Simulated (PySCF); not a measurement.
# C₉H₂₁ClS₂Si: NMR shifts

Wanted: NMR shifts for C₉H₂₁ClS₂Si (`CCCCS[Si](C)(Cl)SCCCC`).

Computed with PySCF 2.14.0 and routines of our own; the level stands in each step. Atoms count from 0.

**Measured values to compare with.**

From U. Herzog, Habilitationsschrift, TU Bergakademie Freiberg, 2002/2003, for a solution: 29Si shift of Si5 against TMS 30.2 ppm.

How close the calculation comes is told below.

### 1 The system as given

34 atoms, charge 0, multiplicity 1; geometry from: GFN2-xTB.

### 2 NMR shifts: GIAO KT3/pcSseg-1

What the job is given:

```
{"job": {"kind": "nmr", "xc": "KT3", "basis": "pcSseg-1", "pop": false}, "charge": 0, "multiplicity": 1}
C      5.777534     0.978179     1.467986
C      4.701591     0.893730     0.393153
C      3.605926    -0.096440     0.780939
C      2.528831    -0.174383    -0.285616
S      1.207117    -1.330883     0.248671
Si    -0.109427    -1.216126    -1.460941
C     -1.407989    -2.570617    -1.195969
Cl     0.917237    -1.484640    -3.183976
S     -0.922895     0.783328    -1.583692
C     -1.873869     0.875465    -0.015484
C     -3.337997     0.533997    -0.231495
C     -4.141519     0.692493     1.057829
C     -5.616927     0.382339     0.840309
H      6.246056     0.007747     1.615475
H      6.545784     1.691751     1.181304
H      5.345654     1.297444     2.413891
H      4.257911     1.880574     0.242029
H      5.151952     0.582882    -0.552370
H      3.152240     0.208291     1.726374
H      4.038403    -1.088814     0.924688
H      2.069275     0.800209    -0.454069
H      2.933312    -0.551276    -1.224907
H     -0.941782    -3.550139    -1.230724
H     -1.885157    -2.470156    -0.226101
H     -2.175482    -2.534638    -1.962783
H     -1.403839     0.210465     0.708711
H     -1.766266     1.904883     0.324819
H     -3.427765    -0.491751    -0.594984
H     -3.744703     1.196240    -0.998658
H     -4.036315     1.716518     1.422150
H     -3.735710     0.024684     1.821130
H     -5.746863    -0.640694     0.494678
H     -6.171070     0.505156     1.767337
H     -6.041318     1.051935     0.095848
```

Level: GIAO KT3/pcSseg-1 NMR shielding, non-relativistic, gas phase.

Run with:

```
$ OMP_NUM_THREADS=1 python large_run.py task.json out
```

One launch serves the whole session: the jobs run in the order shown.

Log:

```text
start: PBE on a coarse grid of 28088 points
cycle   1  E = -1900.1995027259  dE =  7.721e-01  |g| = 8.838e-01  |ddm| = 5.272e+00
cycle   2  E = -1899.8973142146  dE =  3.022e-01  |g| = 1.378e+00  |ddm| = 2.223e+00
cycle   3  E = -1900.4076224728  dE = -5.103e-01  |g| = 1.598e-01  |ddm| = 1.541e+00
cycle   4  E = -1900.4146049153  dE = -6.982e-03  |g| = 5.943e-02  |ddm| = 3.298e-01
cycle   5  E = -1900.4154366518  dE = -8.317e-04  |g| = 2.218e-02  |ddm| = 8.852e-02
cycle   6  E = -1900.4155606661  dE = -1.240e-04  |g| = 4.208e-03  |ddm| = 2.832e-02
final grid: 238658 points
cycle   7  E = -1918.5537384649  dE = -4.507e-02  |g| = 2.493e-01  |ddm| = 5.788e-01
cycle   8  E = -1918.5539727025  dE = -2.342e-04  |g| = 1.543e-01  |ddm| = 3.298e-01
cycle   9  E = -1918.5567659560  dE = -2.793e-03  |g| = 6.050e-02  |ddm| = 2.498e-01
cycle  10  E = -1918.5578052857  dE = -1.039e-03  |g| = 9.761e-03  |ddm| = 8.753e-02
cycle  11  E = -1918.5578320659  dE = -2.678e-05  |g| = 1.642e-03  |ddm| = 1.396e-02
cycle  12  E = -1918.5578325332  dE = -4.673e-07  |g| = 9.520e-04  |ddm| = 2.781e-03
cycle  13  E = -1918.5578342024  dE = -1.669e-06  |g| = 1.393e-04  |ddm| = 1.196e-03
cycle  14  E = -1918.5578337891  dE =  4.132e-07  |g| = 7.109e-05  |ddm| = 2.394e-04
converged SCF energy = -1918.5578337891

GIAO shielding tensors (ppm)
atom      isotropic    diamagn.    paramagn.     s11        s22        s33       span
  0 C      166.724     240.449     -73.724    155.038    159.222    185.912     30.873
  1 C      154.738     246.573     -91.834    142.011    152.852    169.351     27.340
  2 C      146.028     252.228    -106.200    124.129    141.408    172.546     48.417
  3 C      148.655     260.114    -111.459    125.000    152.039    168.926     43.927
  4 S      568.736    1067.623    -498.887    473.235    508.354    724.619    251.384
  5 Si     319.700     884.729    -565.029    273.631    340.156    345.314     71.683
  6 C      176.055     256.482     -80.427    165.120    171.629    191.415     26.295
  7 Cl     890.649    1153.363    -262.714    785.828    896.905    989.214    203.386
  8 S      564.570    1065.988    -501.418    437.517    508.206    747.987    310.470
  9 C      148.049     257.803    -109.754    122.996    148.972    172.179     49.183
 10 C      140.666     254.432    -113.766    114.112    135.122    172.763     58.651
 11 C      155.053     247.508     -92.455    142.928    152.775    169.456     26.528
 12 C      166.888     240.619     -73.730    155.353    159.403    185.909     30.556
 13 H       30.744      24.629       6.115     26.608     29.159     36.464      9.857
 14 H       30.410      21.591       8.819     25.765     27.631     37.834     12.069
 15 H       30.763      27.567       3.195     26.594     29.434     36.260      9.666
 16 H       30.320      33.134      -2.814     25.093     31.600     34.266      9.173
 17 H       30.310      29.954       0.357     25.127     31.362     34.442      9.316
 18 H       30.252      37.451      -7.199     25.018     32.107     33.631      8.613
 19 H       30.120      34.858      -4.738     24.956     31.551     33.853      8.897
 20 H       28.946      40.155     -11.208     22.209     31.673     32.957     10.749
 21 H       28.997      37.343      -8.346     21.932     31.936     33.123     11.191
 22 H       31.024      30.887       0.137     26.327     28.996     37.749     11.422
 23 H       31.205      36.440      -5.235     27.392     30.030     36.192      8.801
 24 H       31.219      31.132       0.087     27.394     28.668     37.594     10.199
 25 H       29.106      40.388     -11.282     23.328     31.151     32.840      9.512
 26 H       29.288      38.075      -8.787     22.774     29.811     35.281     12.507
 27 H       30.476      37.368      -6.893     25.202     31.423     34.803      9.600
 28 H       30.148      35.301      -5.153     25.463     31.310     33.671      8.209
 29 H       30.498      31.673      -1.175     25.466     30.953     35.077      9.611
 30 H       30.478      33.987      -3.509     25.595     31.680     34.159      8.563
 31 H       30.857      26.705       4.152     26.539     30.045     35.987      9.448
 32 H       30.471      22.635       7.837     25.854     27.609     37.951     12.097
 33 H       30.811      24.845       5.966     26.772     29.067     36.595      9.823
```

Run time: 25 s. Hardware: 1 thread of Arm Neoverse V1, shared host; peak memory 0.56 GiB.

Shifts follow as δ = σ(reference) − σ, with reference shieldings (ppm) from runs at the same level and on the same kind of geometry: 1H TMS 31.76, 13C TMS 184.7, 29Si TMS 361.7. The references are single molecules in the gas phase. Atoms listed in one row are averaged.

| atoms | environment | σ (ppm) | δ (ppm) | measured |
| --- | --- | --- | --- | --- |
| C2, C10 | sp3 CH2 | 143.3 | 41.4 | – |
| C3, C9 | sp3 CH2 bonded to S | 148.4 | 36.4 | – |
| C1, C11 | sp3 CH2 | 154.9 | 29.8 | – |
| C0, C12 | methyl carbon | 166.8 | 17.9 | – |
| C6 | methyl carbon bonded to Si | 176.1 | 8.7 | – |
| H20, H25 | hydrogen on an sp3 CH2 bonded to S | 29.03 | 2.73 | – |
| H21, H26 | hydrogen on an sp3 CH2 bonded to S | 29.14 | 2.62 | – |
| H19, H28 | hydrogen on an sp3 CH2 | 30.13 | 1.63 | – |
| H18, H27 | hydrogen on an sp3 CH2 | 30.36 | 1.40 | – |
| H16, H30 | hydrogen on an sp3 CH2 | 30.40 | 1.36 | – |
| H17, H29 | hydrogen on an sp3 CH2 | 30.40 | 1.36 | – |
| H13, H14, H15, H31, H32, H33 | hydrogen on a methyl carbon | 30.68 | 1.08 | – |
| H22, H23, H24 | hydrogen on a methyl carbon bonded to Si | 31.15 | 0.61 | – |
| S4, S8 | sulfur bonded to C, Si | 567 | – | – |
| Si5 | silicon bonded to C, Cl, 2 S | 319.7 | 42.0 | 30.2 |
| Cl7 | chlorine bonded to Si | 891 | – | – |

Measured data from: solution; U. Herzog, Habilitationsschrift, TU Bergakademie Freiberg, 2002/2003, against TMS.

### 3 Summary of results

| quantity | value |
| --- | --- |
| 13C shifts against TMS (KT3/pcSseg-1, means over atoms taken as alike) | 41.4, 36.4, 29.8, 17.9, 8.7 ppm |
| 1H shifts against TMS (KT3/pcSseg-1, means over atoms taken as alike) | 2.73, 2.62, 1.63, 1.40, 1.36, 1.36, 1.08, 0.61 ppm |
| 29Si shifts against TMS (KT3/pcSseg-1) | 42.0 ppm |
| shieldings of S, Cl (KT3/pcSseg-1, a mean where the table joins atoms) | S4 566.7, Cl7 890.6 ppm |
| measured, and computed on the same scale | Si5 δ 30.2, 42.0 ppm |

In words: At KT3/pcSseg-1: The widest tensor belongs to S4, S8: span 281 ppm, with a paramagnetic part of -500 ppm. The one measured 29Si shift is missed by +11.8 ppm (computed less measured, unscaled). Vibration, temperature and solvent are missing from the calculation, and it holds one conformer, so part of the miss against the measured shifts is not the functional's.
